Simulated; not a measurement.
# ZrS2: under pressure, part 2 of 2

Aim: for ZrS2, put it under pressure.

DFT PBEsol, scalar-relativistic, plane waves, PAW. Earlier steps stand in the parts before.

## 3. Relaxing again at 4 GPa, on a finer mesh

What is minimised here is the enthalpy; the energy can go up as the cell is squeezed.

input.yaml

```yaml
crystal:
  lattice:
    - [3.5609329145, 0.0, 0.0]
    - [-1.7804664573, 3.0838583651, 0.0]
    - [0.0, 0.0, 5.4842464705]
  atoms:
    - { symbol: Zr, position: [0.0, 0.0, 0.0] }
    - { symbol: S, position: [0.3333333333, 0.6666666667, 0.2680967759] }
    - { symbol: S, position: [0.6666666667, 0.3333333333, 0.7319032241] }
basis:
  ecutwfc: 420
kpoints:
  mp_grid: { grid: [12, 12, 8] }
hamiltonian:
  xc: pbesol
scf:
  occupations: { method: gaussian, width: 0.01 }
output:
  forces: true
  stress: true
  eigenvalues: true
relax:
  adjacent_minimum: "off"
  f_tol: 0.001
  max_steps: 60
  cell: { stress_tol: 0.02, p_target: 4.0 }
```

Started as:

```
> dft run input.yaml --threads 1 --pin off --max-ram 3072MiB --backend cpu --events-out ev --progress --plain --runs-dir out
```

The program printed, cut to the lines that bear on the results:

```text
Warning: RAYON_NUM_THREADS=1 ignored (pool sized by the plan → 1); use --threads N
[...]
Pseudopotentials: kind: paw
Pseudopotential: Zr, paw, valence charge 12, recommended cutoff 420 eV (normal), Zr.paw
Pseudopotential: S, paw, valence charge 6, recommended cutoff 420 eV (normal), S.paw
Functional definition: PBEsol
[...]
Crystal: 3 atoms, lattice volume = 60.225 Å³
Basis set: ecut = 420 eV, 1141 PW (Γ), exchange–correlation on 48×48×80 points (8 copies of the dense FFT grid, shifted against one another)
Bands: 16, of which v1, the nominal top of the filled ones, is band 12 counted from 1 (11 counted from 0)
Symmetry: 12 space group operations
Space group: P-3m1 (ITA 164), of the structure as read, at distance tolerance 3.9e-5 Å
k-points: 131 of 1152
[...]
SCF iter   1: F=—  HF=-5903.094730 eV  |F-HF|=—  |Δ(HF+E_count)|=         —  Δρ=5.32e-3  dr2=3.16e-2  ethr=1.77e-3  ⟨swp⟩=6.1  Hψ=11858  notcnv=0
[...]
--- Stress (GPa, compression-positive) ---
        3.994789       0.000000       0.000000
        0.000000       3.994789       0.000000
        0.000000       0.000000       3.992381
  P = ⅓ Tr σ = 3.9940 GPa (39.940 kbar)
--- Band table (eV; the first three rows and the last of 131) ---
  k-point 0: bands = ["-39.9277", "-18.0843", "-17.8812", "-17.8812", "-4.4794", "-2.4675", "3.5970", "5.8637", "5.8637", "8.7534", "8.7534", "9.1544", "10.3190", "10.3190", "10.8943", "13.4294"]
[...]
--- Relaxed structure (1 steps of the walk, 1 accepted, 1 SCFs on fresh bases) ---
  F+E_penalty+E_count = -5903.08776604 eV   max|allowed force component| = 2.538e-4 eV/Å   (the final SCF, on the basis selected at the relaxed cell)
  cell:  # Å, volume = 60.2248 Å³
    - [3.560932914483164, 2.8867556396496377e-11, 0.0]
    - [-1.780466457266582, 3.0838583651001468, 0.0]
    - [0.0, 0.0, 5.4842464705]
  atoms:
    - { symbol: Zr, position: [0.0, 0.0, 0.0] }
    - { symbol: S, position: [0.33333333333333326, 0.6666666666666665, 0.2680967758999999] }
    - { symbol: S, position: [0.6666666666666666, 0.3333333333333333, 0.7319032241] }
```

It took 5 s on 1 thread of AMD EPYC 9R45 (Zen 5), shared host; peak memory 0.48 GiB.

Step by step:

| step | E - E(step 1) (eV/cell) | largest force component (eV/Å) | pressure (GPa) | volume (Å³) |
| --- | --- | --- | --- | --- |
| 1 | 0.0000 | 0.0003 | 3.99 | 60.22 |
| 2 | 0.0000 | 0.0003 | 3.99 | 60.22 |

Step 1 is the start. Step 2 repeats the geometry before it on a plane-wave basis chosen anew for that cell, so its energy need not be comparable with the rows above.

«Before» is this run's own start.

|  | before | after | change |
| --- | --- | --- | --- |
| a (Å) | 3.561 | 3.561 | 0.0 % |
| b (Å) | 3.561 | 3.561 | 0.0 % |
| c (Å) | 5.484 | 5.484 | 0.0 % |
| volume (Å³/atom) | 20.07 | 20.07 | 0.0 % |
| shortest distance (Å) | 2.528 | 2.528 | 0.0 % |
| space group (0.01 Å) | P-3m1 | P-3m1 | same |

Forces and stress were held to the start's 12 operations: a distortion of lower symmetry was not tested.

## 4. Changing settings: xc rpbe

input.yaml: that of step 3 with these lines changed.

```diff
@@ -14,3 +14,3 @@
 hamiltonian:
-  xc: pbesol
+  xc: rpbe
 scf:
@@ -19,4 +19,4 @@
   forces: true
+  eigenvalues: true
   stress: true
-  eigenvalues: true
 relax:
```

Started as:

```
> dft run input.yaml --threads 1 --pin off --max-ram 3072MiB --backend cpu --events-out ev --progress --plain --runs-dir out
```

The program printed, cut to the lines that bear on the results:

```text
Warning: RAYON_NUM_THREADS=1 ignored (pool sized by the plan → 1); use --threads N
[...]
Pseudopotentials: kind: paw
Pseudopotential: Zr, paw, valence charge 12, recommended cutoff 420 eV (normal), Zr.paw
Pseudopotential: S, paw, valence charge 6, recommended cutoff 420 eV (normal), S.paw
Functional definition: RPBE
[...]
Crystal: 3 atoms, lattice volume = 60.225 Å³
Basis set: ecut = 420 eV, 1141 PW (Γ), exchange–correlation on 48×48×80 points (8 copies of the dense FFT grid, shifted against one another)
Bands: 16, of which v1, the nominal top of the filled ones, is band 12 counted from 1 (11 counted from 0)
Symmetry: 12 space group operations
Space group: P-3m1 (ITA 164), of the structure as read, at distance tolerance 3.9e-5 Å
k-points: 131 of 1152
[...]
SCF iter   1: F=—  HF=-6006.041199 eV  |F-HF|=—  |Δ(HF+E_count)|=         —  Δρ=2.68e-3  dr2=3.52e-3  ethr=1.77e-3  ⟨swp⟩=6.1  Hψ=12033  notcnv=0
[...]
        0.000000       0.000000       4.001850
  P = ⅓ Tr σ = 4.0003 GPa (40.003 kbar)
--- Band table (eV; the first three rows and the last of 131) ---
  k-point 0: bands = ["-41.6640", "-19.7303", "-19.5706", "-19.5706", "-5.4080", "-3.8948", "2.8754", "4.5674", "4.5674", "7.2498", "7.2498", "7.4063", "8.9536", "8.9536", "9.6759", "12.1781"]
[...]
--- Relaxed structure (8 steps of the walk, 7 accepted, 2 SCFs on fresh bases) ---
  F+E_penalty+E_count = -6006.32901200 eV   max|allowed force component| = 4.479e-5 eV/Å   (the final SCF, on the basis selected at the relaxed cell)
  cell:  # Å, volume = 67.2512 Å³
    - [3.649158354503675, 2.9582780259467687e-11, 1.0054911905063042e-17]
    - [-1.8245791772774569, 3.160263837417612, -1.0054911904968924e-17]
    - [1.5485721424996885e-17, -8.940685432982738e-18, 5.831552351158222]
  atoms:
    - { symbol: Zr, position: [7.801991798388556e-35, 2.1012481848594657e-34, 3.7092061506874214e-68] }
    - { symbol: S, position: [0.3333333333333332, 0.6666666666666666, 0.2505929804149183] }
    - { symbol: S, position: [0.6666666666666666, 0.33333333333333326, 0.7494070195850817] }
```

Wall time 24 s (1 thread of AMD EPYC 9R45 (Zen 5), shared host); peak memory 0.49 GiB.

| run | ending | energy change | pressure (GPa) | gap (eV) | force (eV/Å) | cycles | time |
| --- | --- | --- | --- | --- | --- | --- | --- |
| step 3 | converged | - | 4.0 | 0.18 | 0.00 | - | 5 s |
| variant | converged | not comparable | 4.0 | 0.84 | 0.00 | - | 24 s |

Total energies don't compare across a change of functional; the gap on the mesh goes from 0.18 to 0.84 eV and the final volume goes from 60.22 to 67.25 Å³. Cost: 24 s against 5 s.

## 5. Phonons at Γ at 4 GPa

input.yaml: that of step 3 with these lines changed.

```diff
@@ -18,9 +18,5 @@
 output:
-  forces: true
-  stress: true
   eigenvalues: true
-relax:
-  adjacent_minimum: "off"
-  f_tol: 0.001
-  max_steps: 60
-  cell: { stress_tol: 0.02, p_target: 4.0 }
+phonons:
+  method: dfpt
+  eigenvectors: true
```

Started as:

```
> dft run input.yaml --threads 1 --pin off --max-ram 3072MiB --backend cpu --events-out ev --progress --plain --runs-dir out
```

The program printed, cut to the lines that bear on the results:

```text
Warning: RAYON_NUM_THREADS=1 ignored (pool sized by the plan → 1); use --threads N
[...]
Pseudopotentials: kind: paw
Pseudopotential: Zr, paw, valence charge 12, recommended cutoff 420 eV (normal), Zr.paw
Pseudopotential: S, paw, valence charge 6, recommended cutoff 420 eV (normal), S.paw
Functional definition: PBEsol
[...]
Crystal: 3 atoms, lattice volume = 60.225 Å³
Basis set: ecut = 420 eV, 1141 PW (Γ), exchange–correlation on 48×48×80 points (8 copies of the dense FFT grid, shifted against one another)
Bands: 16, of which v1, the nominal top of the filled ones, is band 12 counted from 1 (11 counted from 0)
Symmetry: 12 space group operations
k-points: 320 of 1152 (irreducible under 2 space group operations, time reversal used)
[...]
SCF iter   1: F=—  HF=-5903.094706 eV  |F-HF|=—  |Δ(HF+E_count)|=         —  Δρ=5.32e-3  dr2=3.17e-2  ethr=1.77e-3  ⟨swp⟩=6.1  Hψ=28983  notcnv=0
[...]
SCF converged after 9 iterations
Free energy (F): -5903.087766 eV
[...]
E sigma→0 (E₀):  -5903.087766 eV
Fermi energy:    9.246550 eV
[...]
--- Band table (eV; the first three rows and the last of 320) ---
  k-point 0: bands = ["-39.9277", "-18.0843", "-17.8812", "-17.8812", "-4.4794", "-2.4675", "3.5970", "5.8637", "5.8637", "8.7534", "8.7534", "9.1544", "10.3190", "10.3190", "10.8943", "13.4294"]
[...]
--- Phonons (Γ-DFPT): 4 representative perturbations + reference, on 320 of 1152 k-points (Σ response iterations 12) ---
  k mesh reduced under 2 symmetry operations, with k and −k counted as one. Each operation leaves every solved perturbation unchanged. A smaller set is not used because it would not reduce the number of displacements times k-points to solve
  ASR residual: 1.699e-5 → 0.000e0 eV/Å²; symmetrization residual: 3.593e-6 eV/Å²
  ASR residual per site (eV/Å²): 1.48e-5 1.70e-5 1.70e-5
  Γ frequencies (cm⁻¹): 0.00 0.00 0.00 172.72 172.72 257.94 257.94 335.62 336.50
  non-analytic LO–TO correction: not included (Born effective charges unavailable; polar crystals: no LO–TO splitting at Γ)
```

Run time: 38 s. Hardware: 1 thread of AMD EPYC 9R45 (Zen 5), shared host; peak memory 1.3 GiB.

Optical levels at the zone centre, without the three acoustic modes (i: imaginary):

| cm⁻¹ | THz | modes |
| --- | --- | --- |
| 173 | 5.18 | 2 |
| 258 | 7.73 | 2 |
| 336 | 10.06 | 1 |
| 336 | 10.09 | 1 |

## 6. The pressures side by side

– marks what wasn't computed in this session; modes, where two pressures or more have them, stand by rank, without the LO field. With fixed occupations a gap that closes under pressure can go unseen.

|  | 0 GPa | 4 GPa |
| --- | --- | --- |
| volume (Å³/atom) | 22.36 | 20.07 |
| gap on the mesh (eV) | 0.77 | 0.18 |

## 7. Results

What follows sums up all 2 parts.

| quantity | value |
| --- | --- |
| optical modes at Γ (without the LO field) at 4 GPa | 173 to 336 cm⁻¹ |
| volume at 4 GPa | 0.898 of that at rest |
| step 4, run with xc rpbe (against step 3) | converged; the gap on the mesh goes from 0.18 to 0.84 eV; the final volume goes from 60.22 to 67.25 Å³ |

**Reading.** At 4 GPa the volume is 10.2 % smaller. The gap on the mesh goes from 0.77 to 0.18 eV.

These are semilocal Kohn-Sham gaps, which aren't the measured quantity. Such gaps usually fall short of the measured ones.
